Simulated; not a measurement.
# C: from a guess to a relaxed structure, part 3 of 3

Aim: relax a trial structure of C and see where it ends.

DFT PBE, scalar-relativistic, plane waves, PAW. The steps go on from the part before.

### 5 Spin check on a coarse mesh

input.yaml reads:

```yaml
crystal:
  lattice:
    - [4.4528494528, 0.0, 0.0]
    - [0.0, 4.4528494528, 0.0]
    - [0.0, 0.0, 4.4528494528]
  atoms:
    - { symbol: C, position: [0.8828301062, 0.3828301062, 0.75], spin: 1.0 }
    - { symbol: C, position: [0.6171698938, 0.25, 0.8828301062], spin: 1.0 }
    - { symbol: C, position: [0.75, 0.1171698938, 0.6171698938], spin: 1.0 }
    - { symbol: C, position: [0.3828301062, 0.75, 0.8828301062], spin: 1.0 }
    - { symbol: C, position: [0.3828301062, 0.25, 0.1171698938], spin: 1.0 }
    - { symbol: C, position: [0.1171698938, 0.6171698938, 0.75], spin: 1.0 }
    - { symbol: C, position: [0.75, 0.8828301062, 0.3828301062], spin: 1.0 }
    - { symbol: C, position: [0.1171698938, 0.3828301062, 0.25], spin: 1.0 }
    - { symbol: C, position: [0.25, 0.8828301062, 0.6171698938], spin: 1.0 }
    - { symbol: C, position: [0.6171698938, 0.75, 0.1171698938], spin: 1.0 }
    - { symbol: C, position: [0.25, 0.1171698938, 0.3828301062], spin: 1.0 }
    - { symbol: C, position: [0.8828301062, 0.6171698938, 0.25], spin: 1.0 }
basis:
  ecutwfc: 420
kpoints:
  mp_grid: { grid: [4, 4, 4] }
hamiltonian:
  xc: pbe
scf:
  occupations: { method: gaussian, width: 0.1 }
  lower_state_search: "off"
output:
  forces: true
  stress: true
  eigenvalues: true
  populations: true
magnetization:
  spin_polarized: true
```

Launch:

```console
dft run input.yaml --threads 1 --pin off --max-ram 2560MiB --backend cpu --events-out ev --progress --plain --runs-dir out
```

The program printed, cut to the lines that bear on the results:

```text
[...]
SCF converged after 15 iterations
Magnetization: -0.0000 μB (24.0000 up, 24.0000 down)
Absolute magnetization: 0.0000 μB (∫|ρ↑−ρ↓|, with the PAW one-centre terms)
Spin contamination: 0.0000 ħ² per cell (⟨S²⟩ above its minimum at these occupations)
[...]
Free energy (F): -2988.286222 eV
[...]
E sigma→0 (E₀):  -2988.273751 eV
Entropy (-TS):   -0.024942 eV (-2.079 meV/atom)
Fermi energy:    10.109086 eV
[...]
  site symbol       q [e]    m [muB]
     0      C      3.9663    -0.0000
     1      C      3.9663    -0.0000
     2      C      3.9663    -0.0000
     3      C      3.9663    -0.0000
     4      C      3.9663    -0.0000
     5      C      3.9663    -0.0000
     6      C      3.9663    -0.0000
     7      C      3.9663    -0.0000
     8      C      3.9663    -0.0000
     9      C      3.9663    -0.0000
    10      C      3.9663    -0.0000
    11      C      3.9663    -0.0000
  spilling = 0.008436 (of n_electrons = 48.000000)
```

Wall time 9.7 s (1 thread of Intel Xeon Platinum 8259CL at 2.50GHz (Skylake/Cascade Lake), shared host); peak memory 0.37 GiB.

Per atom:

| atom | Löwdin electrons |
| --- | --- |
| C1 | 3.97 |
| C2 | 3.97 |
| C3 | 3.97 |
| C4 | 3.97 |
| C5 | 3.97 |
| C6 | 3.97 |
| C7 | 3.97 |
| C8 | 3.97 |
| C9 | 3.97 |
| C10 | 3.97 |
| C11 | 3.97 |
| C12 | 3.97 |

The Löwdin counts miss 0.41 of the 48 electrons, which the atomic orbitals do not span, so they are no charges.

The same cell is solved with trial moments on C. The largest site moment that stays is 0.00 μB and the cell's total 0.00 μB. The workflow keeps spin only above 0.25 μB on a site, so the next run goes without spin.

### 6 Relaxation on the finer mesh

The end of the coarse run is made exact in the group found at a tolerance of 0.06 Å and reduced to its primitive cell.

input.yaml reads:

```yaml
crystal:
  lattice:
    - [4.4528494528, 0.0, 0.0]
    - [0.0, 4.4528494528, 0.0]
    - [0.0, 0.0, 4.4528494528]
  atoms:
    - { symbol: C, position: [0.8828301062, 0.3828301062, 0.75] }
    - { symbol: C, position: [0.6171698938, 0.25, 0.8828301062] }
    - { symbol: C, position: [0.75, 0.1171698938, 0.6171698938] }
    - { symbol: C, position: [0.3828301062, 0.75, 0.8828301062] }
    - { symbol: C, position: [0.3828301062, 0.25, 0.1171698938] }
    - { symbol: C, position: [0.1171698938, 0.6171698938, 0.75] }
    - { symbol: C, position: [0.75, 0.8828301062, 0.3828301062] }
    - { symbol: C, position: [0.1171698938, 0.3828301062, 0.25] }
    - { symbol: C, position: [0.25, 0.8828301062, 0.6171698938] }
    - { symbol: C, position: [0.6171698938, 0.75, 0.1171698938] }
    - { symbol: C, position: [0.25, 0.1171698938, 0.3828301062] }
    - { symbol: C, position: [0.8828301062, 0.6171698938, 0.25] }
basis:
  ecutwfc: 420
kpoints:
  mp_grid: { grid: [8, 8, 8] }
hamiltonian:
  xc: pbe
scf:
  occupations: { method: gaussian, width: 0.1 }
output:
  forces: true
  stress: true
  eigenvalues: true
  write_density: true
  write_potential: true
  elf: true
  volumetric_format: npy
relax:
  adjacent_minimum: "off"
  f_tol: 0.01
  max_steps: 80
  cell: { stress_tol: 0.05 }
```

Launch:

```console
dft run input.yaml --threads 1 --pin off --max-ram 2560MiB --backend cpu --events-out ev --progress --plain --runs-dir out
```

The program printed:

```text
Warning: RAYON_NUM_THREADS=1 ignored (pool sized by the plan → 1); use --threads N
Engine: dft, x86_64-unknown-linux-gnu
Pseudopotentials: kind: paw
Pseudopotential: C, paw, valence charge 4, recommended cutoff 420 eV (normal), C.paw
Functional definition: PBE
  parameter kappa = 0.804
  parameter beta = 0.06672455060314922
  exchange = pbe_x(kappa = kappa, mu = beta*pi^2/3)
  correlation = pbe_c(beta = beta)
Crystal: 12 atoms, lattice volume = 88.291 Å³
Basis set: ecut = 420 eV, 1743 PW (Γ), exchange–correlation on 60×60×60 points (8 copies of the dense FFT grid, shifted against one another)
Bands: 36, of which v1, the nominal top of the filled ones, is band 24 counted from 1 (23 counted from 0)
Symmetry: 24 space group operations
Space group: P4232 (ITA 208), of the structure as read, at distance tolerance 4.5e-5 Å
k-points: 35 of 512 (time reversal used)
Non-local potential: C, projectors of the file, l = 0: 2, l = 1: 2, l = 2: 1
PAW form: soft (Blöchl's): semilocal exchange-correlation on the pseudo side does not see the compensation charge
PAW one-centre angular grid: C, 110 points (default); XC on 64 Gauss nodes
Initial density: superposition of atomic densities (neutral atoms: chi_scale 0, normalization atom), corrected by the library's trained network
Initial wavefunctions: pseudopotential atomic-orbital guess
Functional: x = pbe(κ = 0.804, μ = 0.2195149727645171), c = pbe(β = 0.06672455060314922)
SCF iter   1: F=—  HF=-2988.345273 eV  |F-HF|=—  |Δ(HF+E_count)|=         —  Δρ=1.73e-2  dr2=2.27e-1  ethr=1.77e-3  ⟨swp⟩=5.3  Hψ=5500  notcnv=0  defer=25
preconditioner: auto → Kerker (q_TF=auto, 2.465 Å⁻¹)  [metal: Δε(μ)=0.026 eV  Ē_g=13.662 eV  σ=0.100 eV  W_gap=0.15  n_scr=26 (ndim 8)  ℏωp=27.4 eV  f_vac=0.000  D(μ)=3.58/eV (n_scr^D=26)]
SCF iter   2: F=—  HF=-2988.286818 eV  |F-HF|=—  |Δ(HF+E_count)|=   5.85e-2  Δρ=9.82e-3  dr2=7.18e-2  ethr=4.74e-4  ⟨swp⟩=1.1  Hψ=1579  notcnv=0  defer=64
SCF iter   3: F=—  HF=-2988.262537 eV  |F-HF|=—  |Δ(HF+E_count)|=   2.43e-2  Δρ=1.11e-3  dr2=7.98e-4  ethr=1.50e-4  ⟨swp⟩=2.0  Hψ=1861  notcnv=0  defer=64
SCF iter   4: F=—  HF=-2988.262747 eV  |F-HF|=—  |Δ(HF+E_count)|=   2.09e-4  Δρ=2.72e-4  dr2=5.75e-5  ethr=1.66e-6  ⟨swp⟩=2.0  Hψ=1735  notcnv=0  defer=64
SCF iter   5: F=—  HF=-2988.262498 eV  |F-HF|=—  |Δ(HF+E_count)|=   2.49e-4  Δρ=6.35e-5  dr2=2.46e-6  ethr=1.20e-7  ⟨swp⟩=2.3  Hψ=1728  notcnv=0  defer=64
SCF iter   6: F=-2988.262502 eV  HF=-2988.262502 eV  |F-HF|=8.59e-8  |Δ(HF+E_count)|=   3.91e-6  Δρ=1.18e-5  dr2=7.80e-8  ethr=2.08e-10  ⟨swp⟩=13.4  Hψ=9720  notcnv=0
SCF 1 converged in 6 iterations: F = -2988.262502 eV  dr2 = 7.80e-8
relax step   1: F+E_penalty+E_count = -2988.26250229 eV  Δ(F+E_penalty+E_count) = +0.000e0 eV  max|allowed force component| = 5.414e-2 eV/Å  Δτ_max = 0.0000 Å  P = -0.272 GPa  Ω = 88.291 Å³  (6 SCF iters, dr2 threshold 1.00e-7 eV, accepted)
Crystal: 12 atoms, lattice volume = 88.211 Å³
Initial density: handed on by an earlier stage of this run
Initial wavefunctions: those handed on with the density
iter 1 solved again at ethr=1.09e-7 eV; its pass at ethr=3.10e-3 eV (dr2=5.21e-5 eV) is discarded
SCF iter   1: F=—  HF=-2988.263473 eV  |F-HF|=—  |Δ(HF+E_count)|=         —  Δρ=2.64e-4  dr2=5.04e-5  ethr=1.09e-7  ⟨swp⟩=2.0  Hψ=5335  notcnv=0
preconditioner: auto → Kerker (q_TF=auto, 2.465 Å⁻¹)  [metal: Δε(μ)=0.025 eV  Ē_g=13.719 eV  σ=0.100 eV  W_gap=0.14  n_scr=26 (ndim 8)  ℏωp=27.4 eV  f_vac=0.001  D(μ)=3.54/eV (n_scr^D=26)]
SCF iter   2: F=—  HF=-2988.263179 eV  |F-HF|=—  |Δ(HF+E_count)|=   2.94e-4  Δρ=1.52e-4  dr2=1.84e-5  ethr=1.05e-7  ⟨swp⟩=1.0  Hψ=1260  notcnv=0
SCF iter   3: F=—  HF=-2988.263172 eV  |F-HF|=—  |Δ(HF+E_count)|=   6.98e-6  Δρ=2.30e-5  dr2=3.63e-7  ethr=3.84e-8  ⟨swp⟩=2.0  Hψ=1965  notcnv=0
SCF iter   4: F=-2988.263172 eV  HF=-2988.263172 eV  |F-HF|=3.76e-8  |Δ(HF+E_count)|=   1.41e-7  Δρ=9.82e-6  dr2=1.12e-7  ethr=3.85e-10  ⟨swp⟩=11.4  Hψ=8658  notcnv=0
SCF 2 converged in 4 iterations: F = -2988.263172 eV  dr2 = 1.12e-7
relax step   2: F+E_penalty+E_count = -2988.26317179 eV  Δ(F+E_penalty+E_count) = -6.695e-4 eV  max|allowed force component| = 3.061e-2 eV/Å  Δτ_max = 0.0004 Å  P = -0.063 GPa  Ω = 88.211 Å³  energy of the carried Pulay correction = +3.293e-4 eV  (4 SCF iters, dr2 threshold 1.85e-7 eV, accepted)
Crystal: 12 atoms, lattice volume = 88.170 Å³
iter 1 solved again at ethr=9.62e-8 eV; its pass at ethr=3.10e-3 eV (dr2=4.62e-5 eV) is discarded
SCF iter   1: F=—  HF=-2988.263755 eV  |F-HF|=—  |Δ(HF+E_count)|=         —  Δρ=2.60e-4  dr2=4.77e-5  ethr=9.62e-8  ⟨swp⟩=2.1  Hψ=5096  notcnv=0
preconditioner: auto → Kerker (q_TF=auto, 2.465 Å⁻¹)  [metal: Δε(μ)=0.025 eV  Ē_g=13.722 eV  σ=0.100 eV  W_gap=0.14  n_scr=26 (ndim 8)  ℏωp=27.4 eV  f_vac=0.001  D(μ)=3.55/eV (n_scr^D=26)]
SCF iter   2: F=—  HF=-2988.263460 eV  |F-HF|=—  |Δ(HF+E_count)|=   2.95e-4  Δρ=1.41e-4  dr2=1.46e-5  ethr=9.62e-8  ⟨swp⟩=1.9  Hψ=1732  notcnv=0
SCF iter   3: F=—  HF=-2988.263453 eV  |F-HF|=—  |Δ(HF+E_count)|=   6.18e-6  Δρ=1.06e-5  dr2=1.28e-7  ethr=3.05e-8  ⟨swp⟩=2.0  Hψ=1966  notcnv=0
SCF iter   4: F=-2988.263453 eV  HF=-2988.263453 eV  |F-HF|=1.31e-9  |Δ(HF+E_count)|=   1.69e-8  Δρ=3.48e-6  dr2=1.76e-8  ethr=1.22e-10  ⟨swp⟩=10.1  Hψ=7987  notcnv=0
SCF 3 converged in 4 iterations: F = -2988.263453 eV  dr2 = 1.76e-8
relax step   3: F+E_penalty+E_count = -2988.26345343 eV  Δ(F+E_penalty+E_count) = -2.816e-4 eV  max|allowed force component| = 9.650e-7 eV/Å  Δτ_max = 0.0004 Å  P = +0.005 GPa  Ω = 88.170 Å³  energy of the carried Pulay correction = +4.977e-4 eV  (4 SCF iters, dr2 threshold 5.85e-8 eV, accepted)
Initial wavefunctions: pseudopotential atomic-orbital guess (no wavefunctions were taken with the density)
iter 1 solved again at ethr=1.28e-7 eV; its pass at ethr=3.10e-3 eV (dr2=6.13e-5 eV) is discarded
SCF iter   1: F=—  HF=-2988.263300 eV  |F-HF|=—  |Δ(HF+E_count)|=         —  Δρ=8.64e-6  dr2=2.48e-8  ethr=1.28e-7  ⟨swp⟩=3.0  Hψ=8993  notcnv=0
eigensolver tolerance schedule: the retry pair's looser diagonalisation over-reported the residual by 2469.12 of it (diagonalisation noise at 0.11 of the residual, at the tolerance the schedule requests for it); recorded, not acted on — ethr = c·dr2/N_el stays at c = 1.0e-1
SCF iter   2: F=—  HF=-2988.263017 eV  |F-HF|=—  |Δ(HF+E_count)|=   2.82e-4  Δρ=4.62e-6  dr2=1.06e-8  ethr=5.17e-11  ⟨swp⟩=3.0  Hψ=2496  notcnv=0
SCF iter   3: F=—  HF=-2988.263017 eV  |F-HF|=—  |Δ(HF+E_count)|=   9.63e-9  Δρ=1.17e-6  dr2=1.83e-9  ethr=2.22e-11  ⟨swp⟩=2.5  Hψ=2007  notcnv=0
SCF iter   4: F=—  HF=-2988.263017 eV  |F-HF|=—  |Δ(HF+E_count)|=  7.61e-10  Δρ=5.16e-7  dr2=1.78e-10  ethr=3.82e-12  ⟨swp⟩=2.3  Hψ=1926  notcnv=0
SCF iter   5: F=-2988.263017 eV  HF=-2988.263017 eV  |F-HF|=9.09e-13  |Δ(HF+E_count)|=  2.25e-10  Δρ=5.51e-8  dr2=2.04e-12  ethr=1.00e-12  ⟨swp⟩=7.8  Hψ=5930  notcnv=0
SCF 4 converged in 5 iterations: F = -2988.263017 eV  dr2 = 2.04e-12
relax step   4: F+E_penalty+E_count = -2988.26301732 eV  Δ(F+E_penalty+E_count) = +4.361e-4 eV  max|allowed force component| = 4.399e-5 eV/Å  Δτ_max = 0.0000 Å  P = -0.003 GPa  Ω = 88.170 Å³  stress off target by 2.83e-3 GPa  SCF on the basis re-selected at this cell (its energy is not comparable with the rows above)  (5 SCF iters)
basis re-selected at this cell: Δ(F+E_penalty+E_count) = +4.361e-4 eV, ΔP = -0.008 GPa vs the last step (what re-selecting the basis moved, of the pressure what is left beyond the Pulay correction that the steps carried, after the strain that the cell walked since its last selection, with what the two solves' SCF thresholds leave and, on support functions, any second-order correction that the steps lacked; it is no measure of the basis error at this ecutwfc). This SCF's stress stands 2.83e-3 GPa from its target on what of the cell is left free (relax.cell.stress_tol is 5.00e-2 GPa) and its largest allowed force component is 4.40e-5 eV/Å (relax.f_tol is 1.00e-2 eV/Å): within both
SCF converged after 5 iterations
Free energy (F): -2988.263017 eV
Harris-Foulkes:  -2988.263017 eV  (|F-HF|=9.09e-13)
Internal energy: -2988.245288 eV  (E = F + TS)
E sigma→0 (E₀):  -2988.254153 eV
Entropy (-TS):   -0.017729 eV (-1.477 meV/atom)
Fermi energy:    10.116457 eV
--- Per-component energies (eV) ---
  E_band       = 29.822261
  E_kinetic    = 1075.781088
  E_local      = -1193.199246  (includes V_loc(G=0)·N_el)
  E_nonlocal   = 322.506024
  E_hartree    = 303.858253
  E_xc         = -569.578348
  E_vxc        = -705.553448  (∫ρ·V_xc dr)
  E_paw        = -1188.724162  (= ΣΔE_a)
  E_vpaw       = -77.428762  (= ΣTr[D̂ρ^β])
  E_aug_tail   = 0.000087  (compensation charges beyond the density's cutoff)
  E_ewald      = -1738.888984
  E_smearing   = -0.017729  (= −TS)
  E_closure    = 0.000000  (closes the sum)
  Σ components = -2988.263017   (vs F -2988.263017, Δ=0.00e0)
--- Forces (eV/Å), atoms counted from 1 ---
  atom   1  C     -0.00004399    -0.00004399    -0.00000000
  atom   2  C      0.00004399    -0.00000000    -0.00004399
  atom   3  C      0.00000000     0.00004399     0.00004399
  atom   4  C     -0.00004399     0.00000000    -0.00004399
  atom   5  C     -0.00004399     0.00000000     0.00004399
  atom   6  C      0.00004399     0.00004399    -0.00000000
  atom   7  C      0.00000000    -0.00004399    -0.00004399
  atom   8  C      0.00004399    -0.00004399     0.00000000
  atom   9  C     -0.00000000    -0.00004399     0.00004399
  atom  10  C      0.00004399    -0.00000000     0.00004399
  atom  11  C     -0.00000000     0.00004399    -0.00004399
  atom  12  C     -0.00004399     0.00004399     0.00000000
  max |Σ_I F_I| component: 5.49e-17 eV/Å
--- Stress (GPa, compression-positive) ---
       -0.002833       0.000000       0.000000
        0.000000      -0.002833       0.000000
        0.000000       0.000000      -0.002833
  P = ⅓ Tr σ = -0.0028 GPa (-0.028 kbar)
--- Band table (eV; the first three rows and the last of 35) ---
  k-point 0: bands = ["-11.0526", "-8.2761", "-8.2761", "-8.2761", "-5.0580", "-5.0580", "-1.7120", "-1.4606", "-1.4606", "-1.4606", "1.5215", "1.8973", "1.8973", "3.0036", "3.0036", "3.0036", "4.5179", "4.5179", "4.5179", "5.3799", "5.3799", "5.3799", "9.7319", "9.7319", "9.7319", "12.4070", "12.4070", "14.0680", "14.0680", "14.0680", "14.1474", "16.2497", "17.0966", "17.0966", "17.0966", "17.8464"]
  k-point 1: bands = ["-10.9820", "-8.4661", "-8.2687", "-8.2676", "-4.9788", "-4.8736", "-1.8121", "-1.7653", "-1.7321", "-1.1550", "1.3823", "1.7475", "2.1047", "2.2751", "3.4128", "3.4914", "4.6333", "4.7438", "4.9069", "5.2835", "5.3243", "5.3436", "9.4676", "9.7875", "9.9347", "11.8292", "12.4060", "13.7458", "14.1338", "14.2524", "14.5511", "16.4842", "16.9554", "17.0164", "17.1865", "17.5543"]
  k-point 2: bands = ["-10.7734", "-8.9210", "-8.2495", "-8.2480", "-4.7453", "-4.4352", "-2.3272", "-2.0999", "-2.0328", "-0.8744", "1.1074", "1.4459", "1.5897", "2.8146", "3.5335", "4.4421", "4.7375", "4.9072", "5.1048", "5.3449", "5.3687", "5.8626", "8.9126", "10.0750", "10.3124", "10.6445", "12.4155", "13.1626", "13.8909", "14.2524", "15.5217", "16.8580", "16.8653", "17.1948", "17.2166", "17.2958"]
  k-point 34: bands = ["-9.1426", "-9.1426", "-9.1426", "-8.4295", "-5.0871", "-5.0871", "-5.0871", "-1.2746", "-1.2746", "-1.2746", "0.4222", "3.6487", "3.6487", "3.6487", "3.8770", "3.8770", "3.8770", "5.0145", "5.0145", "6.7448", "6.7448", "6.7448", "9.6438", "9.6438", "11.6338", "11.6338", "11.6338", "11.6872", "11.6872", "11.6872", "14.0715", "17.0952", "17.0952", "17.5165", "17.5165", "17.5165"]
--- Relaxed structure (3 steps of the walk, 3 accepted, 1 SCFs on fresh bases) ---
  F+E_penalty+E_count = -2988.26301732 eV   max|allowed force component| = 4.399e-5 eV/Å   (the final SCF, on the basis selected at the relaxed cell)
  cell:  # Å, volume = 88.1697 Å³
    - [4.4508167559777725, -1.3792467049648172e-34, -6.9012489673875946e-34]
    - [-1.3792467049648172e-34, 4.4508167559777725, -9.950638046000717e-34]
    - [-6.9012489673875946e-34, -9.950638046000717e-34, 4.4508167559777725]
  atoms:
    - { symbol: C, position: [0.8829521496590208, 0.3829521496590208, 0.7500000000000001] }
    - { symbol: C, position: [0.6170478503409792, 0.25, 0.8829521496590208] }
    - { symbol: C, position: [0.7500000000000001, 0.11704785034097927, 0.6170478503409792] }
    - { symbol: C, position: [0.3829521496590208, 0.7500000000000001, 0.8829521496590208] }
    - { symbol: C, position: [0.3829521496590208, 0.25, 0.11704785034097927] }
    - { symbol: C, position: [0.11704785034097927, 0.6170478503409792, 0.7500000000000001] }
    - { symbol: C, position: [0.7500000000000001, 0.8829521496590208, 0.3829521496590208] }
    - { symbol: C, position: [0.11704785034097927, 0.3829521496590208, 0.25] }
    - { symbol: C, position: [0.25, 0.8829521496590208, 0.6170478503409792] }
    - { symbol: C, position: [0.6170478503409792, 0.7500000000000001, 0.11704785034097927] }
    - { symbol: C, position: [0.25, 0.11704785034097927, 0.3829521496590208] }
    - { symbol: C, position: [0.8829521496590208, 0.6170478503409792, 0.25] }
```

It took 39 s on 1 thread of Intel Xeon Platinum 8259CL at 2.50GHz (Skylake/Cascade Lake), shared host; peak memory 0.42 GiB.

Relaxation path:

```
step  E - E(step 1) (eV/cell)  largest force component (eV/Å)  pressure (GPa)  volume (Å³)
   1                   0.0000                          0.0541           -0.27        88.29
   2                  -0.0007                          0.0306           -0.06        88.21
   3                  -0.0010                          0.0000            0.01        88.17
   4                  -0.0005                          0.0000            0.00        88.17
```

Step 1 is the start. Step 4 repeats the geometry before it on a plane-wave basis chosen anew for that cell, so its energy need not be comparable with the rows above.

|  | before | after | change |
| --- | --- | --- | --- |
| a (Å) | 4.453 | 4.451 | 0.0 % |
| b (Å) | 4.453 | 4.451 | 0.0 % |
| c (Å) | 4.453 | 4.451 | 0.0 % |
| volume (Å³/atom) | 7.36 | 7.35 | -0.1 % |
| shortest distance (Å) | 1.449 | 1.449 | 0.0 % |
| space group (0.01 Å) | P4_232 | P4_232 | same |

Forces and stress were held to the start's 24 operations: a distortion of lower symmetry was not tested.

Density in a lattice plane of the grid's cell (edges 4.45 and 4.45 Å, at 0.117 of the third edge), which holds C.

Ten even steps from ' ' (0.05 e/Å³) to '@' (1.87 e/Å³):
```
              ......::::----====--::....        
                  ....::--====++==--::....      
                    ....::==++**++++--::....    
                      ..::--++******++--::::..  
                      ....--==**##%%##++==--::..
..                      ..::==**%%@@@@%%**==--..
..      ..........      ..::==**@@@@@@@@%%**--::
..    ....::::::....    ....--++##@@@@@@%%**--..
    ..::--======--::........::==**%%%%%%##==::..
  ....--++**##**==--..........--==**##**++--....
  ..::==##%%%%%%**==::........::--======--::..  
....--**%%@@@@@@##++--....    ....::::::....    
..::--**%%@@@@@@@@**==::..      ..........      
....--==**%%@@@@%%**==::..                      
  ..::--==++##%%##**==--....                    
    ..::::--++******++--::..                    
      ....::--++++**++==::....                  
        ....::--==++====--::....                
          ....::--====----::::......            
            ....::::----------::::....          
```
Columns run along the first of these edges and rows up along the second, over one cell in 24 and 20 even steps from the bottom left corner. Atoms in the plane (fractional): C at (0.75, 0.62), C at (0.25, 0.38).

ELF in the same plane.

Ten even steps from '0' (0.02) to '9' (0.90):
```
000001234556666666643100
000000112345666777653211
100000001124577888754322
200000000013579999765543
310011110002579999766665
310123321001479986446776
211235553101368862015776
101357775311246641014775
002578887531135654346653
014677777642124677777641
035664345653113578887520
157741014664211357775310
267751026886310135553211
367764468997410012332101
356666799997520001111001
234556799997531000000000
122345788877542110000000
011235677766654321100000
000134666666665543210000
000013456666766665431000
```
Columns run along the first of these edges and rows up along the second, over one cell in 24 and 20 even steps from the bottom left corner. Atoms in the plane (fractional): C at (0.75, 0.62), C at (0.25, 0.38).

Both are smooth fields of the valence electrons: close to the nuclei they are not physical.

Maxima of ELF outside the ion cores: 0.92 on the C–C line, 0.7 Å from C; 0.91 between the atoms, 0.8 Å from C.

### 7 Outcome

This closing draws on all 3 parts. Changes of volume or cell count from the first structure of part 1.

```
                              quantity                                                                      value
symmetry at the end (tolerance 0.05 Å)                                               space group P4_232 (No. 208)
                     conventional cell  a = 4.451 Å, b = 4.451 Å, c = 4.451 Å, α = 90.00°, β = 90.00°, γ = 90.00°
                                volume                                                               7.35 Å³/atom
        energy over the standard state                                                              +1.92 eV/atom
                       gap on the mesh                                                               none (metal)
```

What this shows: The symmetry goes from space group P23 (No. 195) to space group P4_232 (No. 208), and the volume per atom shrinks by 4.0 % from the first guess. It lies above the element's standard state, so it is metastable at best. No finished test with a distortion of lower symmetry is shown, so the end may be a saddle point. Other magnetic orders were not searched.
